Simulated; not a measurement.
# BN: As on a B site, part 2 of 3

What does As on a B site do to the electrons of BN? The defect is relaxed in a supercell and its densities are compared with the perfect crystal's.

DFT PBE, scalar-relativistic, plane waves, PAW.

## 4. The neutral defect

Input file input.yaml:

```yaml
crystal:
  lattice:
    - [0.0, 5.439003, 5.439003]
    - [5.439003, 0.0, 5.439003]
    - [5.439003, 5.439003, 0.0]
  atoms:
    - { symbol: As, position: [-0.0576002541, 0.0188553552, 0.0196360808], spin: 0.2 }
    - { symbol: B, position: [0.004034714, -0.0043970449, 0.3425879151] }
    - { symbol: B, position: [0.0040259736, -0.0043853931, 0.6582821361] }
    - { symbol: B, position: [0.0040779299, 0.3416237836, -0.0033943479] }
    - { symbol: B, position: [0.0024574558, 0.3319938437, 0.3330137136] }
    - { symbol: B, position: [0.0040816273, 0.3416067755, 0.6581645363] }
    - { symbol: B, position: [0.0040505041, 0.6572657242, -0.0033576504] }
    - { symbol: B, position: [0.0040555981, 0.6572237598, 0.3425310859] }
    - { symbol: B, position: [-0.0002079314, 0.6662386334, 0.6672238372] }
    - { symbol: B, position: [0.3318986763, 0.0003461196, 0.0013095903] }
    - { symbol: B, position: [0.3360880807, -0.0022459157, 0.3333180964] }
    - { symbol: B, position: [0.3319088065, 0.000346635, 0.6669119959] }
    - { symbol: B, position: [0.3360961117, 0.3323398445, -0.0012606951] }
    - { symbol: B, position: [0.3360982437, 0.3323421698, 0.3333033351] }
    - { symbol: B, position: [0.3348629493, 0.3329864544, 0.6663114525] }
    - { symbol: B, position: [0.3318847778, 0.6659605391, 0.0013157195] }
    - { symbol: B, position: [0.3348619873, 0.665324501, 0.3339606511] }
    - { symbol: B, position: [0.3348618941, 0.6653284528, 0.6663273977] }
    - { symbol: B, position: [0.6643004436, -0.0013399929, -0.0003587289] }
    - { symbol: B, position: [0.6643155362, -0.0013125602, 0.3377965264] }
    - { symbol: B, position: [0.6645310875, 0.0002587939, 0.6678398709] }
    - { symbol: B, position: [0.664346553, 0.3367465343, -0.0003089387] }
    - { symbol: B, position: [0.6674649111, 0.3330614034, 0.3340370416] }
    - { symbol: B, position: [0.6674729995, 0.3330560991, 0.6659118994] }
    - { symbol: B, position: [0.6645341172, 0.6668548596, 0.0012382969] }
    - { symbol: B, position: [0.6674797315, 0.6649053905, 0.3340442991] }
    - { symbol: B, position: [0.6645367256, 0.6668602875, 0.667838505] }
    - { symbol: "N", position: [0.2528748106, 0.2485329323, 0.2495306744] }
    - { symbol: "N", position: [0.251912544, 0.2502704586, 0.58197728] }
    - { symbol: "N", position: [0.2519091959, 0.2502782285, 0.9163155925] }
    - { symbol: "N", position: [0.2519054228, 0.5810100999, 0.2512374081] }
    - { symbol: "N", position: [0.2501916973, 0.5827708489, 0.5837598623] }
    - { symbol: "N", position: [0.2518909024, 0.5810258062, 0.9163180614] }
    - { symbol: "N", position: [0.2519009238, 0.9153255347, 0.2512547709] }
    - { symbol: "N", position: [0.2518864854, 0.9153262515, 0.5820174243] }
    - { symbol: "N", position: [0.2519605452, 0.9155300465, 0.9164851756], spin: 0.2 }
    - { symbol: "N", position: [0.5841885045, 0.2508377175, 0.2518242471] }
    - { symbol: "N", position: [0.584356757, 0.249528183, 0.5832995753] }
    - { symbol: "N", position: [0.5842045053, 0.2508171531, 0.9136314025] }
    - { symbol: "N", position: [0.5843524917, 0.5823165011, 0.2505060032] }
    - { symbol: "N", position: [0.584346864, 0.5823137307, 0.5833047563] }
    - { symbol: "N", position: [0.5787875304, 0.5863559267, 0.9176648398] }
    - { symbol: "N", position: [0.5842115606, 0.9126513032, 0.2517968894] }
    - { symbol: "N", position: [0.5788003311, 0.916687268, 0.5873237439] }
    - { symbol: "N", position: [0.5787910951, 0.9166856138, 0.9176556871] }
    - { symbol: "N", position: [0.9185574043, 0.2485261281, 0.2495176971] }
    - { symbol: "N", position: [0.9185520638, 0.2485255146, 0.5838750444] }
    - { symbol: "N", position: [0.918897421, 0.2941288999, 0.8937133993], spin: 0.2 }
    - { symbol: "N", position: [0.9185575205, 0.582824115, 0.2495488664] }
    - { symbol: "N", position: [0.9159118966, 0.582864562, 0.5837789343] }
    - { symbol: "N", position: [0.9159172332, 0.5828759606, 0.917919701] }
    - { symbol: "N", position: [0.9188398483, 0.8928181586, 0.2949153801], spin: 0.2 }
    - { symbol: "N", position: [0.9159132256, 0.9169242992, 0.5838438623] }
    - { symbol: "N", position: [0.9187728418, 0.8928880516, 0.8939449056], spin: 0.2 }
magnetization:
  spin_polarized: true
basis:
  ecutwfc: 420
  fft_grid_basis: typed
kpoints:
  mp_grid: { grid: [2, 2, 2] }
hamiltonian:
  xc: pbe
  pseudopotentials: { kind: paw }
scf:
  occupations: { method: gaussian, width: 0.05 }
output:
  forces: true
  stress: false
  eigenvalues: true
  bader: true
  write_density: true
  volumetric_format: npy
  populations: true
```

Launch:

```console
$ dft run input.yaml --threads 4 --pin off --max-ram 10240MiB --backend cpu --events-out ev --progress --plain --runs-dir out
```

Log:

```text
Warning: RAYON_NUM_THREADS=4 ignored (pool sized by the plan → 4); use --threads N
[... 10 set-up lines as earlier in the session ...]
Crystal: 54 atoms, lattice volume = 321.801 Å³
Basis set: ecut = 420 eV, 6231 PW (Γ), exchange–correlation on 108×108×108 points (8 copies of the dense FFT grid, shifted against one another)
Bands: 169, of which v1, the nominal top of the filled ones, is band 114 counted from 1 (113 counted from 0)
[... 2 set-up lines as earlier in the session ...]
Magnetic group: BNS 1.1 (UNI 1), of the structure as read, at distance tolerance 6.9e-5 Å
k-points: 8
[... 7 set-up lines as earlier in the session ...]
Initial density: superposition of atomic densities (chi_scale 0.1, normalization cell, long waves kept (reshape's long-wave potential 0.05 eV rms))
Starting moments: Σ|m| = 1 μB on 5 of 54 sites
[... 2 set-up lines as earlier in the session ...]
SCF iter   1: F=—  HF=-19348.572546 eV  |F-HF|=—  |Δ(HF+E_count)|=         —  Δρ=7.59e-2 (↑7.29e-2 ↓7.59e-2)  dr2=5.91e1  dr2_m=1.22e-1  M=0.000 μB ∫|m|=0.176 μB  β_m=0.30  ethr=3.10e-3  ⟨swp⟩=6.0  Hψ=11090  notcnv=0  defer=425
preconditioner: auto → Resta (q_TF=auto, 2.576 Å⁻¹)  ε∞=3.9  [insulator: Δε(μ)=1.767 eV  Ē_g=18.057 eV  σ=0.050 eV  W_gap=1.00  n_scr=88 (ndim 8)  ℏωp=30.6 eV  f_vac=0.000  D(μ)=0.00/eV (n_scr^D=0)  ε∞_Penn≈3.9]
spin=Collinear: Resta preconditioning applied to the charge; magnetization (m = ρ↑ − ρ↓) channel mixes plain (no charge-response kernel on spin).
SCF iter   2: F=—  HF=-19335.741099 eV  |F-HF|=—  |Δ(HF+E_count)|=    1.28e1  Δρ=4.67e-2 (↑4.50e-2 ↓4.67e-2)  dr2=2.13e1  dr2_m=6.29e-2  M=0.000 μB ∫|m|=0.137 μB  β_m=0.30  ethr=3.10e-3  ⟨swp⟩=2.5  Hψ=4868  notcnv=0  defer=793
SCF iter   3: F=—  HF=-19329.779258 eV  |F-HF|=—  |Δ(HF+E_count)|=    5.96e0  Δρ=2.04e-2 (↑2.04e-2 ↓2.01e-2)  dr2=3.04e0  dr2_m=3.32e-2  M=0.000 μB ∫|m|=0.107 μB  β_m=0.30  ethr=3.10e-3  ⟨swp⟩=3.4  Hψ=3827  notcnv=0  defer=793
[... 5 lines left out ...]
spin-set hold released at iteration 7 (site moments contracting): the magnetisation degrees of freedom join the quasi-Newton model from the next iteration; the mixer history was flushed
[... 4 lines left out ...]
SCF iter  12: F=—  HF=-19329.256480 eV  |F-HF|=—  |Δ(HF+E_count)|=   8.45e-8  Δρ=2.75e-6 (↑1.03e-6 ↓2.75e-6)  dr2=2.63e-8  dr2_m=6.33e-9  M=0.000 μB ∫|m|=0.000 μB  β_m=0.82  ethr=4.39e-11  ⟨swp⟩=14.4  Hψ=18046  notcnv=0
SCF iter  13: F=—  HF=-19329.256480 eV  |F-HF|=—  |Δ(HF+E_count)|=  4.29e-10  Δρ=5.65e-7 (↑5.20e-7 ↓5.65e-7)  dr2=1.30e-9  dr2_m=5.08e-10  M=0.000 μB ∫|m|=0.000 μB  β_m=0.81  ethr=1.15e-11  ⟨swp⟩=3.0  Hψ=6016  notcnv=0
SCF iter  14: F=-19329.256480 eV  HF=-19329.256480 eV  |F-HF|=1.82e-11  |Δ(HF+E_count)|=  2.73e-10  Δρ=1.16e-7 (↑9.64e-8 ↓1.16e-7)  dr2=9.54e-12  dr2_m=3.11e-11  M=0.000 μB ∫|m|=0.000 μB  ethr=1.00e-12  ⟨swp⟩=2.5  Hψ=4600  notcnv=0
SCF 1 converged in 14 iterations: F = -19329.256480 eV  dr2 = 9.54e-12
WARN: the starting moments were not kept: the SCF closed with an absolute magnetisation of 1.5e-5 μB, where they sum to 1 μB in size (5 sites). That is at most 0.1 of that sum. Measured as dr2_m measures the in/out step, that magnetisation stands 8.0e-12 eV from none, at or under the dr2_threshold of 1.0e-7 eV: it is no larger than a step whose dr2_m would equal this threshold. The system may hold no moment; this SCF shows only that its start led to no more than that. To try another start: raise the starting moments (crystal.atoms[].spin, magnetization.per_species, magnetization.initial_magnetization, or on a non-collinear deck that types none of these the spinor_matrix: blocks that start its atoms; where the total moment is fixed, keep their sum and leave initial_magnetization as it is; typed ones take the place of any that the run laid by itself, positive ones on a crystal's lanthanoids without a Hubbard term where scf.initial_density.shell_occupations: [] is typed) or, if the notice of its spin-set hold's release reads "site moments contracting" or "site moments show no strong build", lengthen the hold (scf.mixing.spin_hold: { on: { confirm: 4 } }). Each may lead to a state that holds a moment. A second SCF, from the converged charge density, with the starting moments and any scf.initial_density.shell_occupations laid on it anew, would have followed, and was not run: the deck does not ask for one (magnetization.retry_lost_moments is false, the default). To let it run, set magnetization.retry_lost_moments: true and run the deck again, where that key's refused combinations let it; where memory then withholds it, that run's warning says so.
SCF converged after 14 iterations
Magnetization: 0.0000 μB (114.0000 up, 114.0000 down)
Absolute magnetization: 0.0000 μB (∫|ρ↑−ρ↓|, with the PAW one-centre terms)
Spin contamination: 0.0000 ħ² per cell (⟨S²⟩ above its minimum at these occupations)
Per-site moments (μB) at R_I (Å): [(2.577103570377775e-8, 0.7373400211616582), (-9.96083475092535e-8, 0.6169971341927236), (-9.930254118956928e-8, 0.6170132498183345), (-9.979543675217965e-8, 0.6168458029641233), (-8.831474485682068e-8, 0.6487495115914398), (-1.0038184689501272e-7, 0.6168010822686107), (-9.909653834477844e-8, 0.6169142206945973), (-9.932577753844071e-8, 0.6168601176149351), (-9.562757385098596e-8, 0.6487035881439184), (-2.0114746533940586e-8, 0.6396612032312683), (-1.0282460033569432e-7, 0.642840517584406), (-2.0359560789325142e-8, 0.6396585495012083), (-1.0280423633117622e-7, 0.6428017251279371), (-1.0284792881239664e-7, 0.6427548862835339), (-7.415010000171636e-8, 0.6463574059787569), (-2.008450587246819e-8, 0.6396872326562736), (-7.422991959685786e-8, 0.6463488400961521), (-7.415256627499572e-8, 0.6463344838640221), (-2.1066323506170136e-7, 0.6463258158782991), (-2.117416138251159e-7, 0.6464754185632884), (-8.901792793049792e-8, 0.6458251967487532), (-2.134208275387291e-7, 0.646688746335183), (-7.821346674227432e-8, 0.6417460464220813), (-7.813366393350935e-8, 0.6417631043079984), (-8.88559572967677e-8, 0.6458205698472909), (-7.796773770720824e-8, 0.6418314476369122), (-8.908643917416253e-8, 0.6458266928668687), (9.327305739461352e-8, 0.6487495115914398), (2.3854653410624393e-7, 0.6425297112003042), (2.3798001068270824e-7, 0.6425311381605585), (2.3807738847159097e-7, 0.6425737960514096), (6.098069238982488e-8, 0.6471213126537442), (2.377510546682974e-7, 0.6425472169965546), (2.3825697212310024e-7, 0.6426179780449621), (2.3792301209976068e-7, 0.6426008240605493), (-9.587432401650816e-7, 0.6466152814465276), (3.1191485975525406e-7, 0.6417460464220813), (8.897180493600808e-8, 0.6457437097095997), (3.1127605891728915e-7, 0.6417631043079984), (8.863976955417893e-8, 0.6457385070524856), (8.8818761698071e-8, 0.6457466958530133), (2.2979617206762977e-7, 0.6396872326562736), (3.104620627074992e-7, 0.6418314476369122), (2.299826235733947e-7, 0.6396585495012083), (2.2922389131268323e-7, 0.6396612032312683), (1.908833059231576e-7, 0.6499065147751564), (1.9107089938912554e-7, 0.6499001797117527), (4.534939942228422e-7, 0.6168010822686107), (1.9120233956686148e-7, 0.6498197303904628), (2.4270162386249107e-7, 0.6253936449798284), (2.420713979442108e-7, 0.6253862062302488), (4.4541176670629796e-7, 0.6168601176149351), (2.419472525764666e-7, 0.6253717629260598), (4.4244437162343283e-7, 0.6169142206945973)]
Free energy (F): -19329.256480 eV
Harris-Foulkes:  -19329.256480 eV  (|F-HF|=1.82e-11)
Internal energy: -19329.256480 eV  (E = F + TS)
E sigma→0 (E₀):  -19329.256480 eV
Fermi energy:    15.874250 eV
--- Per-component energies (eV) ---
  E_band       = 594.826106
  E_kinetic    = 5091.055389
  E_local      = -6558.596164  (includes V_loc(G=0)·N_el)
  E_nonlocal   = 853.370718
  E_hartree    = 2386.904395
  E_xc         = -2577.735002
  E_vxc        = -3189.604215  (∫ρ·V_xc dr)
  E_paw        = -7333.685840  (= ΣΔE_a)
  E_vpaw       = -375.211281  (= ΣTr[D̂ρ^β])
  E_aug_tail   = 0.002779  (compensation charges beyond the density's cutoff)
  E_ewald      = -11190.572756
  E_smearing   = -0.000000  (= −TS)
  E_closure    = 0.000000  (closes the sum)
  Σ components = -19329.256480   (vs F -19329.256480, Δ=0.00e0)
--- Forces (eV/Å), atoms counted from 1 ---
  atom   1  As    -0.00430882     0.00706081    -0.00053311
  atom   2  B     -0.00507567    -0.00467072    -0.00074315
  atom   3  B      0.00439673     0.00301937    -0.00013870
  atom   4  B     -0.00393799    -0.00674583    -0.00409564
  atom   5  B     -0.00192264     0.00027448    -0.00082816
  atom   6  B      0.00876809     0.00336768    -0.00263427
  atom   7  B      0.00375857    -0.00400950    -0.00044718
  atom   8  B      0.00689668    -0.00205532     0.00381958
  atom   9  B      0.00304394    -0.00259812    -0.00220748
  atom  10  B     -0.00974727    -0.00628584    -0.00817144
  atom  11  B     -0.00132222     0.00161932     0.00359934
  atom  12  B      0.00621031     0.01051916    -0.00864908
  atom  13  B     -0.00199544     0.00421039     0.00033611
  atom  14  B     -0.00528396     0.00154639    -0.00030822
  atom  15  B     -0.00108078     0.00227171     0.00031255
  atom  16  B      0.00394929    -0.00460828     0.01210675
  atom  17  B      0.00023189     0.00034465     0.00256547
  atom  18  B     -0.00005517     0.00013468     0.00190690
  atom  19  B      0.01041013    -0.00225026    -0.00324800
  atom  20  B      0.00286803    -0.00485675    -0.00280763
  atom  21  B      0.00001773    -0.00057676    -0.00689483
  atom  22  B      0.00514703    -0.00510384    -0.00074775
  atom  23  B     -0.00454645    -0.00076291    -0.00155978
  atom  24  B      0.00221478     0.00367337    -0.00234603
  atom  25  B      0.00003466    -0.00775473    -0.00030098
  atom  26  B      0.00347263    -0.00307897     0.00432698
  atom  27  B      0.00811279     0.00007621    -0.00087152
  atom  28  N      0.00081202     0.00118457     0.00238428
  atom  29  N     -0.00136933    -0.00543957     0.00320971
  atom  30  N      0.00379306     0.00123169     0.00225263
  atom  31  N      0.00005944     0.00078911    -0.00558120
  atom  32  N     -0.00259490     0.00098562     0.00215301
  atom  33  N     -0.00127194     0.00205459    -0.00466375
  atom  34  N      0.00437266    -0.00004617    -0.00041069
  atom  35  N     -0.00227297    -0.00523465     0.00185107
  atom  36  N     -0.00618028     0.00903635     0.01108501
  atom  37  N     -0.00233194     0.00085616    -0.00028681
  atom  38  N     -0.00214406     0.00050779     0.00432362
  atom  39  N      0.00028031     0.00022137    -0.00085189
  atom  40  N     -0.00140625     0.00498616     0.00068142
  atom  41  N     -0.00528618     0.00138465     0.00211963
  atom  42  N     -0.00937950     0.00876690    -0.00007009
  atom  43  N     -0.00044207     0.00060277     0.00187329
  atom  44  N     -0.00834181    -0.00001237     0.00741420
  atom  45  N     -0.00037238     0.00818007     0.00651055
  atom  46  N      0.00459019    -0.00200341    -0.00348292
  atom  47  N      0.00132251    -0.00425051    -0.00118869
  atom  48  N      0.00915690    -0.00576607     0.00284746
  atom  49  N      0.00288313    -0.00405213    -0.00068640
  atom  50  N     -0.00470490     0.00292830     0.00170504
  atom  51  N     -0.00280747     0.00245678     0.00113228
  atom  52  N      0.01878106     0.01445729    -0.00795982
  atom  53  N     -0.00463729    -0.00089436     0.00133796
  atom  54  N     -0.02076417    -0.01569189    -0.00914032
  max |Σ_I F_I| component: 6.90e-7 eV/Å
--- Band table (eV; the first three rows and the last of 16) ---
[... 4 lines left out ...]
--- Löwdin populations: 54 sites ---
  site symbol       q [e]    m [muB]
     0     As     13.7203    -0.0000
     1      B      2.7205    -0.0000
     2      B      2.7205    -0.0000
     3      B      2.7206    -0.0000
     4      B      2.6893    -0.0000
     5      B      2.7206    -0.0000
     6      B      2.7205    -0.0000
     7      B      2.7206    -0.0000
     8      B      2.6814    -0.0000
     9      B      2.7044    -0.0000
    10      B      2.6940    -0.0000
    11      B      2.7044    -0.0000
    12      B      2.6940    -0.0000
    13      B      2.6940    -0.0000
    14      B      2.6885    -0.0000
    15      B      2.7044    -0.0000
    16      B      2.6885    -0.0000
    17      B      2.6885    -0.0000
    18      B      2.7282    -0.0000
    19      B      2.7284    -0.0000
    20      B      2.6888    -0.0000
    21      B      2.7287    -0.0000
    22      B      2.6971    -0.0000
    23      B      2.6971    -0.0000
    24      B      2.6888    -0.0000
    25      B      2.6970    -0.0000
    26      B      2.6888    -0.0000
    27      N      5.2893     0.0000
    28      N      5.2835     0.0000
    29      N      5.2835     0.0000
    30      N      5.2835     0.0000
    31      N      5.2835     0.0000
    32      N      5.2835     0.0000
    33      N      5.2835     0.0000
    34      N      5.2835     0.0000
    35      N      5.4000    -0.0000
    36      N      5.2828     0.0000
    37      N      5.2811     0.0000
    38      N      5.2828     0.0000
    39      N      5.2811     0.0000
    40      N      5.2811     0.0000
    41      N      5.2861     0.0000
    42      N      5.2828     0.0000
    43      N      5.2860     0.0000
    44      N      5.2859     0.0000
    45      N      5.3030     0.0000
    46      N      5.3029     0.0000
    47      N      5.3803     0.0000
    48      N      5.3029     0.0000
    49      N      5.2712     0.0000
    50      N      5.2712     0.0000
    51      N      5.3802     0.0000
    52      N      5.2712     0.0000
    53      N      5.3801     0.0000
  spilling = 0.003929 (of n_electrons = 228.000000)
--- Bader charges: 54 sites ---
  site symbol  charge [e]  shift [e]    m [muB]
     0     As      1.6100     0.0203     0.0000
     1      B      2.1792     0.0003     0.0000
     2      B      2.1792     0.0003     0.0000
     3      B      2.1793     0.0003     0.0000
     4      B      2.1514     0.0002     0.0000
     5      B      2.1793     0.0003     0.0000
     6      B      2.1793     0.0003     0.0000
     7      B      2.1794     0.0003     0.0000
     8      B      2.1537     0.0003     0.0000
     9      B      2.1636     0.0003     0.0000
    10      B      2.1611     0.0003     0.0000
    11      B      2.1636     0.0003     0.0000
    12      B      2.1611     0.0003     0.0000
    13      B      2.1612     0.0003     0.0000
    14      B      2.1601     0.0003     0.0000
    15      B      2.1637     0.0003     0.0000
    16      B      2.1601     0.0003     0.0000
    17      B      2.1601     0.0003     0.0000
    18      B      2.1217     0.0003     0.0000
    19      B      2.1213     0.0003     0.0000
    20      B      2.1569     0.0002     0.0000
    21      B      2.1207     0.0003     0.0000
    22      B      2.1618     0.0003     0.0000
    23      B      2.1619     0.0003     0.0000
    24      B      2.1569     0.0002     0.0000
    25      B      2.1618     0.0003     0.0000
    26      B      2.1569     0.0002     0.0000
    27      N     -2.1555     0.0002     0.0000
    28      N     -2.1667     0.0002     0.0000
    29      N     -2.1667     0.0002     0.0000
    30      N     -2.1668     0.0002     0.0000
    31      N     -2.1638     0.0003     0.0000
    32      N     -2.1668     0.0002     0.0000
    33      N     -2.1666     0.0002     0.0000
    34      N     -2.1667     0.0002     0.0000
    35      N     -1.9754     0.0032     0.0000
    36      N     -2.1783     0.0003     0.0000
    37      N     -2.1689     0.0003     0.0000
    38      N     -2.1782     0.0003     0.0000
    39      N     -2.1690     0.0003     0.0000
    40      N     -2.1690     0.0003     0.0000
    41      N     -2.1645     0.0003     0.0000
    42      N     -2.1780     0.0003     0.0000
    43      N     -2.1647     0.0003     0.0000
    44      N     -2.1649     0.0003     0.0000
    45      N     -2.1395     0.0001     0.0000
    46      N     -2.1395     0.0001     0.0000
    47      N     -1.9955     0.0054     0.0000
    48      N     -2.1396     0.0001     0.0000
    49      N     -2.1763     0.0004     0.0000
    50      N     -2.1764     0.0004     0.0000
    51      N     -1.9957     0.0054     0.0000
    52      N     -2.1766     0.0004     0.0000
    53      N     -1.9958     0.0054     0.0000
  estimated error of the sums over rays = 5.2e-4 e
```

Wall time 4.6 min (4 threads of Intel Xeon Platinum 8259CL at 2.50GHz (Skylake/Cascade Lake), shared host); peak memory 1.9 GiB.

Density of the defect cell less that of the perfect one in a lattice plane of the grid's cell (edges 7.69 and 7.69 Å, at 0.000 of the third edge), which holds As and B.

Values in e/Å³, 12 rows by 12 columns:
```
 0.54 -0.07 -0.15 -0.01 -0.01  0.03  0.08 -0.04 -0.02 -0.01 -0.65 -0.65
-0.15  0.00 -0.02 -0.01  0.00  0.00  0.04 -0.02 -0.04  0.02  0.11 -0.40
-0.08 -0.02  0.00  0.01 -0.01  0.00  0.01  0.02 -0.02 -0.01  0.02  0.09
 0.03 -0.05 -0.03  0.00  0.00  0.04  0.04  0.02  0.00 -0.01  0.01  0.01
 0.08  0.04 -0.06 -0.04  0.00  0.02  0.07 -0.01 -0.02 -0.01  0.01  0.05
 0.04  0.03  0.01 -0.01  0.01  0.00  0.01 -0.05 -0.04 -0.01  0.00  0.04
 0.08  0.03  0.00 -0.01  0.01  0.00  0.01  0.02 -0.02  0.02  0.02  0.01
 0.03  0.05  0.01 -0.01  0.00 -0.01 -0.02 -0.01  0.00 -0.01  0.11  0.09
-0.08 -0.06 -0.06 -0.01  0.01 -0.01 -0.10 -0.13 -0.03 -0.15 -0.65 -0.41
-0.15 -0.02 -0.03 -0.05  0.01  0.00 -0.02 -0.14 -0.03  0.17  0.06 -0.65
 0.57  0.00  0.00  0.00  0.00  0.00  0.01 -0.01 -0.03  0.17  1.06 10.28
13.41 -0.06 -0.02  0.01  0.00  0.02  0.02  0.02  0.00 -0.15  0.06 10.09
```
Columns run along the first of these edges and rows up along the second, over one cell in 12 and 12 even steps from the bottom left corner. Atoms in the plane (fractional): As at (0.94, 0.02), B at (0.00, 0.34), B at (0.00, 0.66), B at (0.33, 0.00), B at (0.34, 0.33), B at (0.33, 0.67), B at (0.66, 1.00), B at (0.66, 0.34), B at (0.66, 0.67).

(Part 2 of 3 ends here.)
